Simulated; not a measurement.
# In (100): surface energy and levels, part 2 of 4

The task, for In: find the bulk's equilibrium cell, then cut the (100) surface, relax it and get its surface energy and levels.

DFT r2SCAN, scalar-relativistic, plane waves, PAW.

**3. Relaxing cell and atoms**

input.yaml reads:

```yaml
crystal:
  lattice:
    - [-1.62547, 1.62547, 2.4737]
    - [1.62547, -1.62547, 2.4737]
    - [1.62547, 1.62547, -2.4737]
  atoms:
    - { symbol: In, position: [0.0, 0.0, 0.0] }
basis:
  ecutwfc: 500
kpoints:
  mp_grid: { grid: [18, 18, 18] }
hamiltonian:
  xc: r2scan
scf:
  occupations: { method: gaussian, width: 0.1 }
output:
  forces: true
  stress: true
  eigenvalues: true
relax:
  adjacent_minimum: "off"
  f_tol: 0.005
  max_steps: 80
  cell: { stress_tol: 0.05 }
```

Command:

```console
$ dft run input.yaml --threads 2 --pin off --max-ram 5120MiB --backend cpu --events-out ev --progress --plain --runs-dir out
```

Output:

```text
Warning: RAYON_NUM_THREADS=2 ignored (pool sized by the plan → 2); use --threads N
Engine: dft, x86_64-unknown-linux-gnu
Pseudopotentials: kind: paw
Pseudopotential: In, paw, valence charge 13, recommended cutoff 500 eV (meta_gga), In.paw
Functional definition: r2SCAN
  parameter k0 = 0.174
  parameter k1 = 0.065
  parameter a1 = 4.9479
  exchange = r2scan_x(k0 = k0, k1 = k1, a1 = a1)
  correlation = r2scan_c
Crystal: 1 atoms, lattice volume = 26.144 Å³
Basis set: ecut = 500 eV, 641 PW (Γ), exchange–correlation on 100×100×100 points (64 copies of the dense FFT grid, shifted against one another)
Bands: 11, of which v1, the nominal top of the filled ones, is band 7 counted from 1 (6 counted from 0)
Symmetry: 16 space group operations
Space group: I4/mmm (ITA 139), of the structure as read, at distance tolerance 3.0e-5 Å
k-points: 480 of 5832
Non-local potential: In, projectors of the file, l = 0: 2, l = 1: 2, l = 2: 2, l = 3: 2
PAW form: soft (Blöchl's): semilocal exchange-correlation on the pseudo side does not see the compensation charge
PAW frozen core: In, regenerated for the run's functional (the file was generated under x = pbe(κ = 0.804, μ = 0.2195149727645171), c = pbe(β = 0.06672455060314922))
PAW one-centre angular grid: In, 590 points (default); XC on 289 of its mesh's 2783 points in the sphere
Initial density: superposition of atomic densities (neutral atoms: chi_scale 0, normalization atom), corrected by the library's trained network
Initial wavefunctions: pseudopotential atomic-orbital guess
Functional: x = r2scan, c = r2scan; τ floored in thin density (d = 2e-4 eV/Å³)
SCF iter   1: F=—  HF=-5611.815238 eV  |F-HF|=—  |Δ(HF+E_count)|=         —  Δρ=8.03e-3  dr2=8.76e-3  dr2_τ=1.29e-3  ethr=1.77e-3  ⟨swp⟩=5.0  Hψ=32072  notcnv=0
preconditioner: auto → none  [metal: Δε(μ)=0.003 eV  Ē_g=20.802 eV  σ=0.100 eV  W_gap=0.02  n_scr=8 (ndim 8)  ℏωp=26.2 eV  f_vac=0.000  D(μ)=0.46/eV (n_scr^D=0)  sad-step TF]
SCF iter   2: F=—  HF=-5611.819212 eV  |F-HF|=—  |Δ(HF+E_count)|=   3.97e-3  Δρ=3.62e-3  dr2=1.78e-3  dr2_τ=7.90e-5  ethr=6.74e-5  ⟨swp⟩=3.0  Hψ=14076  notcnv=0  defer=223
SCF iter   3: F=—  HF=-5611.819204 eV  |F-HF|=—  |Δ(HF+E_count)|=   7.74e-6  Δρ=4.59e-4  dr2=2.92e-5  dr2_τ=1.14e-6  ethr=1.37e-5  ⟨swp⟩=3.0  Hψ=8161  notcnv=0  defer=223
SCF iter   4: F=—  HF=-5611.819225 eV  |F-HF|=—  |Δ(HF+E_count)|=   2.08e-5  Δρ=4.30e-5  dr2=3.98e-7  dr2_τ=6.35e-8  ethr=2.25e-7  ⟨swp⟩=2.0  Hψ=5782  notcnv=0  defer=223
iter 5 did not close the SCF: its close was put off for the readings that it lacked (scf_convergence_deferred on its scf_iter line)
SCF iter   5: F=-5611.819225 eV  HF=-5611.819225 eV  |F-HF|=5.80e-8  |Δ(HF+E_count)|=   7.15e-7  Δρ=1.97e-5  dr2=5.65e-8  dr2_τ=3.34e-9  ethr=3.06e-9  ⟨swp⟩=2.1  Hψ=7742  notcnv=0  defer=223
SCF iter   6: F=-5611.819225 eV  HF=-5611.819225 eV  |F-HF|=3.15e-9  |Δ(HF+E_count)|=   7.79e-8  Δρ=3.12e-6  dr2=3.02e-9  dr2_τ=4.77e-11  ethr=4.34e-10  ⟨swp⟩=5.5  Hψ=27905  notcnv=0
SCF 1 converged in 6 iterations: F = -5611.819225 eV  dr2 = 3.02e-9
relax step   1: F+E_penalty+E_count = -5611.81922539 eV  Δ(F+E_penalty+E_count) = +0.000e0 eV  max|allowed force component| = 0.000e0 eV/Å  Δτ_max = 0.0000 Å  P = +0.143 GPa  Ω = 26.144 Å³  (6 SCF iters, dr2 threshold 1.00e-7 eV, accepted)
Crystal: 1 atoms, lattice volume = 26.221 Å³
Initial density: handed on by an earlier stage of this run
Initial wavefunctions: those handed on with the density
iter 1 solved again at ethr=1.04e-7 eV; its pass at ethr=3.10e-3 eV (dr2=1.35e-5 eV) is discarded
SCF iter   1: F=—  HF=-5611.819178 eV  |F-HF|=—  |Δ(HF+E_count)|=         —  Δρ=2.36e-4  dr2=1.93e-5  dr2_τ=1.72e-4  ethr=1.04e-7  ⟨swp⟩=3.0  Hψ=46163  notcnv=0
preconditioner: auto → none  [metal: Δε(μ)=0.020 eV  Ē_g=20.674 eV  σ=0.100 eV  W_gap=0.11  n_scr=8 (ndim 8)  ℏωp=26.1 eV  f_vac=0.000  D(μ)=0.43/eV (n_scr^D=0)]
SCF iter   2: F=—  HF=-5611.819669 eV  |F-HF|=—  |Δ(HF+E_count)|=   4.91e-4  Δρ=8.79e-5  dr2=1.31e-6  dr2_τ=6.17e-8  ethr=1.04e-7  ⟨swp⟩=2.0  Hψ=8423  notcnv=0
SCF iter   3: F=—  HF=-5611.819670 eV  |F-HF|=—  |Δ(HF+E_count)|=   1.31e-6  Δρ=5.38e-5  dr2=4.89e-7  dr2_τ=7.86e-9  ethr=7.69e-10  ⟨swp⟩=7.0  Hψ=28995  notcnv=0
SCF iter   4: F=-5611.819671 eV  HF=-5611.819671 eV  |F-HF|=6.34e-9  |Δ(HF+E_count)|=   7.05e-7  Δρ=8.28e-6  dr2=1.62e-8  dr2_τ=3.48e-10  ethr=7.69e-10  ⟨swp⟩=3.0  Hψ=20641  notcnv=0
SCF 2 converged in 4 iterations: F = -5611.819671 eV  dr2 = 1.62e-8
relax step   2: F+E_penalty+E_count = -5611.81967083 eV  Δ(F+E_penalty+E_count) = -4.454e-4 eV  max|allowed force component| = 0.000e0 eV/Å  Δτ_max = 0.0000 Å  P = -0.014 GPa  Ω = 26.221 Å³  energy of the carried Pulay correction = -9.852e-6 eV  (4 SCF iters, dr2 threshold 1.00e-7 eV, accepted)
Crystal: 1 atoms, lattice volume = 26.290 Å³
Basis set: ecut = 500 eV, 665 PW (Γ), exchange–correlation on 100×100×100 points (64 copies of the dense FFT grid, shifted against one another)
iter 1 solved again at ethr=1.90e-5 eV; its pass at ethr=3.10e-3 eV (dr2=2.47e-3 eV) is discarded
SCF iter   1: F=—  HF=-5611.779622 eV  |F-HF|=—  |Δ(HF+E_count)|=         —  Δρ=2.60e-3  dr2=2.58e-3  dr2_τ=1.66e-2  ethr=1.90e-5  ⟨swp⟩=2.3  Hψ=49582  notcnv=0
preconditioner: auto → Kerker (q_TF=auto, 2.426 Å⁻¹)  [metal: Δε(μ)=0.041 eV  Ē_g=20.690 eV  σ=0.100 eV  W_gap=0.23  n_scr=10 (ndim 8)  ℏωp=26.1 eV  f_vac=0.000  D(μ)=0.49/eV (n_scr^D=0)]
SCF iter   2: F=—  HF=-5611.818074 eV  |F-HF|=—  |Δ(HF+E_count)|=   3.85e-2  Δρ=9.24e-4  dr2=1.32e-4  dr2_τ=8.17e-6  ethr=1.90e-5  ⟨swp⟩=2.0  Hψ=10463  notcnv=0
SCF iter   3: F=—  HF=-5611.818264 eV  |F-HF|=—  |Δ(HF+E_count)|=   1.90e-4  Δρ=5.44e-4  dr2=5.80e-5  dr2_τ=1.90e-6  ethr=1.02e-6  ⟨swp⟩=2.0  Hψ=5998  notcnv=0
SCF iter   4: F=—  HF=-5611.818371 eV  |F-HF|=—  |Δ(HF+E_count)|=   1.07e-4  Δρ=1.38e-4  dr2=6.11e-6  dr2_τ=3.99e-8  ethr=4.46e-7  ⟨swp⟩=2.9  Hψ=8366  notcnv=0
SCF iter   5: F=—  HF=-5611.818375 eV  |F-HF|=—  |Δ(HF+E_count)|=   4.19e-6  Δρ=8.09e-5  dr2=2.15e-6  dr2_τ=9.34e-9  ethr=4.70e-8  ⟨swp⟩=2.0  Hψ=5996  notcnv=0
SCF iter   6: F=—  HF=-5611.818376 eV  |F-HF|=—  |Δ(HF+E_count)|=   8.94e-7  Δρ=4.05e-5  dr2=5.91e-7  dr2_τ=3.00e-9  ethr=1.65e-8  ⟨swp⟩=1.5  Hψ=5614  notcnv=0
SCF iter   7: F=—  HF=-5611.818377 eV  |F-HF|=—  |Δ(HF+E_count)|=   2.10e-7  Δρ=1.78e-5  dr2=1.10e-7  dr2_τ=4.13e-10  ethr=4.55e-9  ⟨swp⟩=1.6  Hψ=5833  notcnv=0
SCF iter   8: F=-5611.818377 eV  HF=-5611.818377 eV  |F-HF|=2.09e-8  |Δ(HF+E_count)|=   3.71e-8  Δρ=1.26e-5  dr2=5.58e-8  dr2_τ=2.16e-10  ethr=7.69e-10  ⟨swp⟩=4.0  Hψ=14346  notcnv=0
the search or the solves at the SCF's close seem to have found levels that the self-consistency loop had missed (the run counts 3). By its estimate they hold under 1e-12 electrons; where the run keeps them, the occupations were computed again with them
SCF 3 converged in 8 iterations: F = -5611.818377 eV  dr2 = 5.58e-8
relax step   3: F+E_penalty+E_count = -5611.81837660 eV  Δ(F+E_penalty+E_count) = +1.294e-3 eV  max|allowed force component| = 0.000e0 eV/Å  Δτ_max = 0.0000 Å  P = +0.083 GPa  Ω = 26.290 Å³  energy of the carried Pulay correction = -2.210e-5 eV  (8 SCF iters, dr2 threshold 1.00e-7 eV, rejected (line search))
Crystal: 1 atoms, lattice volume = 26.431 Å³
Basis set: ecut = 500 eV, 673 PW (Γ), exchange–correlation on 100×100×100 points (64 copies of the dense FFT grid, shifted against one another)
iter 1 solved again at ethr=5.47e-6 eV; its pass at ethr=3.10e-3 eV (dr2=7.11e-4 eV) is discarded
SCF iter   1: F=—  HF=-5611.806335 eV  |F-HF|=—  |Δ(HF+E_count)|=         —  Δρ=1.44e-3  dr2=7.44e-4  dr2_τ=5.42e-3  ethr=5.47e-6  ⟨swp⟩=2.4  Hψ=48913  notcnv=0
preconditioner: auto → none  [metal: Δε(μ)=0.033 eV  Ē_g=20.638 eV  σ=0.100 eV  W_gap=0.18  n_scr=8 (ndim 8)  ℏωp=26.0 eV  f_vac=0.000  D(μ)=0.39/eV (n_scr^D=0)]
SCF iter   2: F=—  HF=-5611.820338 eV  |F-HF|=—  |Δ(HF+E_count)|=   1.40e-2  Δρ=4.89e-4  dr2=3.51e-5  dr2_τ=2.14e-6  ethr=5.47e-6  ⟨swp⟩=2.0  Hψ=10504  notcnv=0
SCF iter   3: F=—  HF=-5611.820377 eV  |F-HF|=—  |Δ(HF+E_count)|=   3.98e-5  Δρ=2.94e-4  dr2=1.24e-5  dr2_τ=2.75e-7  ethr=2.70e-7  ⟨swp⟩=2.0  Hψ=6007  notcnv=0
SCF iter   4: F=—  HF=-5611.820398 eV  |F-HF|=—  |Δ(HF+E_count)|=   2.04e-5  Δρ=3.71e-5  dr2=4.04e-7  dr2_τ=7.80e-9  ethr=9.56e-8  ⟨swp⟩=2.3  Hψ=7972  notcnv=0
SCF iter   5: F=—  HF=-5611.820398 eV  |F-HF|=—  |Δ(HF+E_count)|=   7.74e-8  Δρ=2.13e-5  dr2=1.42e-7  dr2_τ=6.14e-10  ethr=3.11e-9  ⟨swp⟩=2.6  Hψ=8898  notcnv=0
SCF iter   6: F=—  HF=-5611.820398 eV  |F-HF|=—  |Δ(HF+E_count)|=   3.47e-8  Δρ=8.68e-6  dr2=2.54e-8  dr2_τ=1.16e-10  ethr=1.09e-9  ⟨swp⟩=1.0  Hψ=5331  notcnv=0
SCF iter   7: F=—  HF=-5611.820398 eV  |F-HF|=—  |Δ(HF+E_count)|=   8.49e-9  Δρ=3.35e-6  dr2=3.81e-9  dr2_τ=1.94e-11  ethr=1.95e-10  ⟨swp⟩=1.0  Hψ=5350  notcnv=0
SCF iter   8: F=—  HF=-5611.820398 eV  |F-HF|=—  |Δ(HF+E_count)|=   1.78e-9  Δρ=9.39e-7  dr2=3.02e-10  dr2_τ=1.50e-12  ethr=2.93e-11  ⟨swp⟩=2.1  Hψ=7929  notcnv=0
SCF iter   9: F=—  HF=-5611.820398 eV  |F-HF|=—  |Δ(HF+E_count)|=  1.65e-10  Δρ=3.68e-7  dr2=4.69e-11  dr2_τ=2.93e-13  ethr=2.32e-12  ⟨swp⟩=2.2  Hψ=7105  notcnv=0
SCF iter  10: F=-5611.820398 eV  HF=-5611.820398 eV  |F-HF|=9.09e-13  |Δ(HF+E_count)|=  2.91e-11  Δρ=3.15e-9  dr2=2.65e-15  dr2_τ=8.30e-16  ethr=1.00e-12  ⟨swp⟩=5.5  Hψ=19973  notcnv=0
SCF 4 converged in 10 iterations: F = -5611.820398 eV  dr2 = 2.65e-15
relax step   4: F+E_penalty+E_count = -5611.82039772 eV  Δ(F+E_penalty+E_count) = -7.269e-4 eV  max|allowed force component| = 0.000e0 eV/Å  Δτ_max = 0.0000 Å  P = -0.343 GPa  Ω = 26.431 Å³  energy of the carried Pulay correction = -3.691e-5 eV  (10 SCF iters, accepted)
Crystal: 1 atoms, lattice volume = 26.196 Å³
Basis set: ecut = 500 eV, 657 PW (Γ), exchange–correlation on 100×100×100 points (64 copies of the dense FFT grid, shifted against one another)
iter 1 solved again at ethr=3.49e-7 eV; its pass at ethr=3.10e-3 eV (dr2=4.54e-5 eV) is discarded
SCF iter   1: F=—  HF=-5611.818799 eV  |F-HF|=—  |Δ(HF+E_count)|=         —  Δρ=3.58e-4  dr2=4.67e-5  dr2_τ=6.01e-4  ethr=3.49e-7  ⟨swp⟩=2.8  Hψ=47312  notcnv=0
preconditioner: auto → none  [metal: Δε(μ)=0.080 eV  Ē_g=20.695 eV  σ=0.100 eV  W_gap=0.41  n_scr=8 (ndim 8)  ℏωp=26.2 eV  f_vac=0.000  D(μ)=0.33/eV (n_scr^D=0)]
SCF iter   2: F=—  HF=-5611.820760 eV  |F-HF|=—  |Δ(HF+E_count)|=   1.96e-3  Δρ=1.93e-4  dr2=5.45e-6  dr2_τ=1.34e-7  ethr=3.49e-7  ⟨swp⟩=2.0  Hψ=8343  notcnv=0
SCF iter   3: F=—  HF=-5611.820766 eV  |F-HF|=—  |Δ(HF+E_count)|=   5.58e-6  Δρ=1.11e-4  dr2=1.95e-6  dr2_τ=3.05e-8  ethr=4.19e-8  ⟨swp⟩=2.0  Hψ=5980  notcnv=0
SCF iter   4: F=-5611.820768 eV  HF=-5611.820768 eV  |F-HF|=1.66e-8  |Δ(HF+E_count)|=   2.79e-6  Δρ=1.26e-5  dr2=4.63e-8  dr2_τ=1.14e-9  ethr=7.69e-10  ⟨swp⟩=4.6  Hψ=30678  notcnv=0
SCF 5 converged in 4 iterations: F = -5611.820768 eV  dr2 = 4.63e-8
relax step   5: F+E_penalty+E_count = -5611.82076839 eV  Δ(F+E_penalty+E_count) = -3.707e-4 eV  max|allowed force component| = 0.000e0 eV/Å  Δτ_max = 0.0000 Å  P = +0.002 GPa  Ω = 26.196 Å³  energy of the carried Pulay correction = -7.975e-6 eV  (4 SCF iters, dr2 threshold 1.00e-7 eV, accepted)
Crystal: 1 atoms, lattice volume = 26.030 Å³
iter 1 solved again at ethr=8.24e-7 eV; its pass at ethr=3.10e-3 eV (dr2=1.07e-4 eV) is discarded
SCF iter   1: F=—  HF=-5611.818014 eV  |F-HF|=—  |Δ(HF+E_count)|=         —  Δρ=5.32e-4  dr2=1.00e-4  dr2_τ=8.61e-4  ethr=8.24e-7  ⟨swp⟩=2.3  Hψ=47286  notcnv=0
preconditioner: auto → none  [metal: Δε(μ)=0.053 eV  Ē_g=20.737 eV  σ=0.100 eV  W_gap=0.29  n_scr=8 (ndim 8)  ℏωp=26.2 eV  f_vac=0.000  D(μ)=0.39/eV (n_scr^D=0)]
SCF iter   2: F=—  HF=-5611.820269 eV  |F-HF|=—  |Δ(HF+E_count)|=   2.25e-3  Δρ=1.87e-4  dr2=3.96e-6  dr2_τ=2.75e-7  ethr=7.72e-7  ⟨swp⟩=2.0  Hψ=8326  notcnv=0
SCF iter   3: F=—  HF=-5611.820275 eV  |F-HF|=—  |Δ(HF+E_count)|=   6.30e-6  Δρ=1.06e-4  dr2=1.29e-6  dr2_τ=4.09e-8  ethr=3.04e-8  ⟨swp⟩=2.0  Hψ=6001  notcnv=0
SCF iter   4: F=—  HF=-5611.820278 eV  |F-HF|=—  |Δ(HF+E_count)|=   2.59e-6  Δρ=6.84e-6  dr2=1.53e-8  dr2_τ=2.70e-10  ethr=9.93e-9  ⟨swp⟩=2.6  Hψ=8133  notcnv=0
SCF iter   5: F=—  HF=-5611.820278 eV  |F-HF|=—  |Δ(HF+E_count)|=   6.76e-9  Δρ=4.36e-6  dr2=5.15e-9  dr2_τ=3.57e-11  ethr=1.17e-10  ⟨swp⟩=2.4  Hψ=8441  notcnv=0
SCF iter   6: F=—  HF=-5611.820278 eV  |F-HF|=—  |Δ(HF+E_count)|=   1.39e-9  Δρ=1.92e-6  dr2=1.19e-9  dr2_τ=7.53e-12  ethr=3.96e-11  ⟨swp⟩=1.9  Hψ=7432  notcnv=0
SCF iter   7: F=—  HF=-5611.820278 eV  |F-HF|=—  |Δ(HF+E_count)|=  4.90e-10  Δρ=6.46e-7  dr2=1.34e-10  dr2_τ=9.85e-13  ethr=9.16e-12  ⟨swp⟩=1.7  Hψ=6786  notcnv=0
SCF iter   8: F=-5611.820278 eV  HF=-5611.820278 eV  |F-HF|=1.00e-11  |Δ(HF+E_count)|=  9.00e-11  Δρ=1.29e-7  dr2=5.45e-12  dr2_τ=2.91e-14  ethr=1.00e-12  ⟨swp⟩=3.9  Hψ=22837  notcnv=0
the search or the solves at the SCF's close seem to have found levels that the self-consistency loop had missed (the run counts 1). By its estimate they hold under 1e-12 electrons; where the run keeps them, the occupations were computed again with them
SCF 6 converged in 8 iterations: F = -5611.820278 eV  dr2 = 5.45e-12
relax step   6: F+E_penalty+E_count = -5611.82027751 eV  Δ(F+E_penalty+E_count) = +4.909e-4 eV  max|allowed force component| = 0.000e0 eV/Å  Δτ_max = 0.0000 Å  P = +0.336 GPa  Ω = 26.030 Å³  energy of the carried Pulay correction = +1.170e-5 eV  (8 SCF iters, rejected (line search))
Crystal: 1 atoms, lattice volume = 26.203 Å³
iter 1 solved again at ethr=6.57e-7 eV; its pass at ethr=3.10e-3 eV (dr2=8.54e-5 eV) is discarded
SCF iter   1: F=—  HF=-5611.818857 eV  |F-HF|=—  |Δ(HF+E_count)|=         —  Δρ=4.85e-4  dr2=8.34e-5  dr2_τ=7.01e-4  ethr=6.57e-7  ⟨swp⟩=2.5  Hψ=47663  notcnv=0
preconditioner: auto → none  [metal: Δε(μ)=0.069 eV  Ē_g=20.685 eV  σ=0.100 eV  W_gap=0.35  n_scr=8 (ndim 8)  ℏωp=26.2 eV  f_vac=0.000  D(μ)=0.33/eV (n_scr^D=0)]
SCF iter   2: F=—  HF=-5611.820765 eV  |F-HF|=—  |Δ(HF+E_count)|=   1.91e-3  Δρ=1.74e-4  dr2=3.48e-6  dr2_τ=2.32e-7  ethr=6.42e-7  ⟨swp⟩=2.0  Hψ=8325  notcnv=0
SCF iter   3: F=—  HF=-5611.820770 eV  |F-HF|=—  |Δ(HF+E_count)|=   5.37e-6  Δρ=9.56e-5  dr2=1.09e-6  dr2_τ=3.27e-8  ethr=2.68e-8  ⟨swp⟩=2.0  Hψ=6027  notcnv=0
SCF iter   4: F=—  HF=-5611.820772 eV  |F-HF|=—  |Δ(HF+E_count)|=   1.58e-6  Δρ=1.15e-5  dr2=3.19e-8  dr2_τ=9.13e-10  ethr=8.38e-9  ⟨swp⟩=2.8  Hψ=8244  notcnv=0
SCF iter   5: F=—  HF=-5611.820772 eV  |F-HF|=—  |Δ(HF+E_count)|=   2.09e-9  Δρ=4.55e-6  dr2=5.75e-9  dr2_τ=4.12e-11  ethr=2.46e-10  ⟨swp⟩=2.1  Hψ=8311  notcnv=0
SCF iter   6: F=—  HF=-5611.820772 eV  |F-HF|=—  |Δ(HF+E_count)|=   2.05e-9  Δρ=1.65e-6  dr2=8.63e-10  dr2_τ=4.66e-12  ethr=4.42e-11  ⟨swp⟩=1.9  Hψ=7264  notcnv=0
SCF iter   7: F=—  HF=-5611.820772 eV  |F-HF|=—  |Δ(HF+E_count)|=  2.98e-10  Δρ=5.97e-7  dr2=1.14e-10  dr2_τ=7.27e-13  ethr=6.64e-12  ⟨swp⟩=1.1  Hψ=5418  notcnv=0
SCF iter   8: F=-5611.820772 eV  HF=-5611.820772 eV  |F-HF|=3.64e-12  |Δ(HF+E_count)|=  6.28e-11  Δρ=1.29e-7  dr2=5.37e-12  dr2_τ=2.69e-14  ethr=1.00e-12  ⟨swp⟩=4.0  Hψ=23124  notcnv=0
the search or the solves at the SCF's close seem to have found levels that the self-consistency loop had missed (the run counts 1). By its estimate they hold under 1e-12 electrons; where the run keeps them, the occupations were computed again with them
SCF 7 converged in 8 iterations: F = -5611.820772 eV  dr2 = 5.37e-12
relax step   7: F+E_penalty+E_count = -5611.82077177 eV  Δ(F+E_penalty+E_count) = -3.374e-6 eV  max|allowed force component| = 0.000e0 eV/Å  Δτ_max = 0.0000 Å  P = -0.004 GPa  Ω = 26.203 Å³  energy of the carried Pulay correction = -8.873e-6 eV  (8 SCF iters, accepted)
Initial wavefunctions: pseudopotential atomic-orbital guess (no wavefunctions were taken with the density)
iter 1 solved again at ethr=1.47e-8 eV; its pass at ethr=3.10e-3 eV (dr2=1.92e-6 eV) is discarded
SCF iter   1: F=—  HF=-5611.820794 eV  |F-HF|=—  |Δ(HF+E_count)|=         —  Δρ=2.36e-5  dr2=1.76e-8  dr2_τ=1.58e-7  ethr=1.47e-8  ⟨swp⟩=3.0  Hψ=48206  notcnv=0
preconditioner: auto → none  [metal: Δε(μ)=0.076 eV  Ē_g=20.688 eV  σ=0.100 eV  W_gap=0.39  n_scr=8 (ndim 8)  ℏωp=26.2 eV  f_vac=0.000  D(μ)=0.33/eV (n_scr^D=0)]
SCF iter   2: F=—  HF=-5611.820794 eV  |F-HF|=—  |Δ(HF+E_count)|=   5.35e-7  Δρ=1.16e-5  dr2=4.16e-9  dr2_τ=4.11e-9  ethr=1.36e-10  ⟨swp⟩=2.0  Hψ=8252  notcnv=0
SCF iter   3: F=—  HF=-5611.820794 eV  |F-HF|=—  |Δ(HF+E_count)|=   6.05e-8  Δρ=5.79e-7  dr2=2.24e-11  dr2_τ=1.34e-11  ethr=3.20e-11  ⟨swp⟩=2.1  Hψ=8172  notcnv=0
SCF iter   4: F=-5611.820794 eV  HF=-5611.820794 eV  |F-HF|=2.82e-11  |Δ(HF+E_count)|=  3.87e-10  Δρ=1.78e-7  dr2=2.56e-12  dr2_τ=1.05e-12  ethr=1.00e-12  ⟨swp⟩=5.9  Hψ=20709  notcnv=0
SCF 8 converged in 4 iterations: F = -5611.820794 eV  dr2 = 2.56e-12
relax step   8: F+E_penalty+E_count = -5611.82079423 eV  Δ(F+E_penalty+E_count) = -2.246e-5 eV  max|allowed force component| = 0.000e0 eV/Å  Δτ_max = 0.0000 Å  P = -0.003 GPa  Ω = 26.203 Å³  stress off target by 1.34e-2 GPa  SCF on the basis re-selected at this cell (its energy is not comparable with the rows above)  (4 SCF iters)
basis re-selected at this cell: Δ(F+E_penalty+E_count) = -2.246e-5 eV, ΔP = +0.001 GPa vs the last step (what re-selecting the basis moved, of the pressure what is left beyond the Pulay correction that the steps carried, after the strain that the cell walked since its last selection, with what the two solves' SCF thresholds leave and, on support functions, any second-order correction that the steps lacked; it is no measure of the basis error at this ecutwfc). This SCF's stress stands 1.34e-2 GPa from its target on what of the cell is left free (relax.cell.stress_tol is 5.00e-2 GPa) and its largest allowed force component is 0.00e0 eV/Å (relax.f_tol is 5.00e-3 eV/Å): within both
SCF converged after 4 iterations
Free energy (F): -5611.820794 eV
Harris-Foulkes:  -5611.820794 eV  (|F-HF|=2.82e-11)
Internal energy: -5611.819160 eV  (E = F + TS)
E sigma→0 (E₀):  -5611.819977 eV
Entropy (-TS):   -0.001634 eV (-1.634 meV/atom)
Fermi energy:    10.194895 eV
--- Per-component energies (eV) ---
  E_band       = -31.239897
  E_kinetic    = 241.264109
  E_local      = -1078.529722  (includes V_loc(G=0)·N_el)
  E_nonlocal   = 366.583646
  E_hartree    = 423.817106
  E_xc         = -201.499801
  E_vxc        = -107.610331  (∫ρ·V_xc dr)
  E_paw        = -4181.540285  (= ΣΔE_a)
  E_vpaw       = -308.227408  (= ΣTr[D̂ρ^β])
  E_aug_tail   = 0.000008  (compensation charges beyond the density's cutoff)
  E_vtau       = 7.645611  (kinetic-family band-sum trace: ∫τ·v_τ [+ j·A + Jᵃ·Aᵃ] dr)
  E_ewald      = -1182.879766
  E_core_change = 0.965546  (= ΣΔE_core)
  E_smearing   = -0.001634  (= −TS)
  E_closure    = 0.000000  (closes the sum)
  Σ components = -5611.820794   (vs F -5611.820794, Δ=0.00e0)
--- Forces (eV/Å), atoms counted from 1 ---
  atom   1  In    -0.00000000     0.00000000    -0.00000000
  max |Σ_I F_I| component: 2.47e-32 eV/Å
--- Stress (GPa, compression-positive) ---
        0.002026       0.000000       0.000000
        0.000000       0.002026       0.000000
        0.000000       0.000000      -0.013386
  P = ⅓ Tr σ = -0.0031 GPa (-0.031 kbar)
--- Band table (eV; the first three rows and the last of 480) ---
  k-point 0: bands = ["-5.1968", "-5.0367", "-5.0367", "-5.0001", "-4.8388", "0.1656", "21.3230", "21.3230", "21.5950", "22.3818", "24.6645"]
  k-point 1: bands = ["-5.1814", "-5.0447", "-5.0296", "-4.9951", "-4.8456", "0.2669", "20.6042", "20.9145", "20.9582", "21.8636", "25.4573"]
  k-point 2: bands = ["-5.1364", "-5.0677", "-5.0086", "-4.9831", "-4.8647", "0.5723", "19.2862", "19.6587", "20.1212", "20.9572", "25.8552"]
  k-point 479: bands = ["-5.3665", "-5.2240", "-4.7472", "-4.7269", "-4.7269", "6.8580", "7.1357", "15.4871", "15.4871", "18.8776", "19.4295"]
--- Relaxed structure (7 steps of the walk, 5 accepted, 1 SCFs on fresh bases) ---
  F+E_penalty+E_count = -5611.82079423 eV   max|allowed force component| = 0.000e0 eV/Å   (the final SCF, on the basis selected at the relaxed cell)
  cell:  # Å, volume = 26.2029 Å³
    - [-1.610152822471561, 1.610152822471561, 2.52671342056628]
    - [1.610152822471561, -1.610152822471561, 2.52671342056628]
    - [1.610152822471561, 1.610152822471561, -2.52671342056628]
  atoms:
    - { symbol: In, position: [0.0, 0.0, 0.0] }
```

Run time: 89 s. Hardware: 2 threads of AMD EPYC 7R43 (Zen 3), shared host; peak memory 0.61 GiB.

Relaxation path:

```
step  E - E(step 1) (eV/cell)  largest force component (eV/Å)  pressure (GPa)  volume (Å³)
   1                   0.0000                          0.0000            0.14        26.14
   2                  -0.0004                          0.0000           -0.01        26.22
   3                   0.0008                          0.0000            0.08        26.29
   4                  -0.0012                          0.0000           -0.34        26.43
   5                  -0.0015                          0.0000            0.00        26.20
   6                  -0.0011                          0.0000            0.34        26.03
   7                  -0.0015                          0.0000            0.00        26.20
   8                  -0.0016                          0.0000            0.00        26.20
```

Step 1 is the start. Step 8 repeats the geometry before it on a plane-wave basis chosen anew for that cell, so its energy need not be comparable with the rows above. Steps 3, 6 were tried and not accepted.

Lengths and angles in the start's conventional setting:

|  | before | after | change |
| --- | --- | --- | --- |
| a (Å) | 3.251 | 3.220 | -0.9 % |
| b (Å) | 3.251 | 3.220 | -0.9 % |
| c (Å) | 4.947 | 5.053 | +2.1 % |
| volume (Å³/atom) | 26.14 | 26.20 | +0.2 % |
| shortest distance (Å) | 3.251 | 3.220 | -0.9 % |
| space group (0.01 Å) | I4/mmm | I4/mmm | same |

Forces and stress were held to the start's 16 operations: a distortion of lower symmetry was not tested.

(Continued in part 3 of 4.)
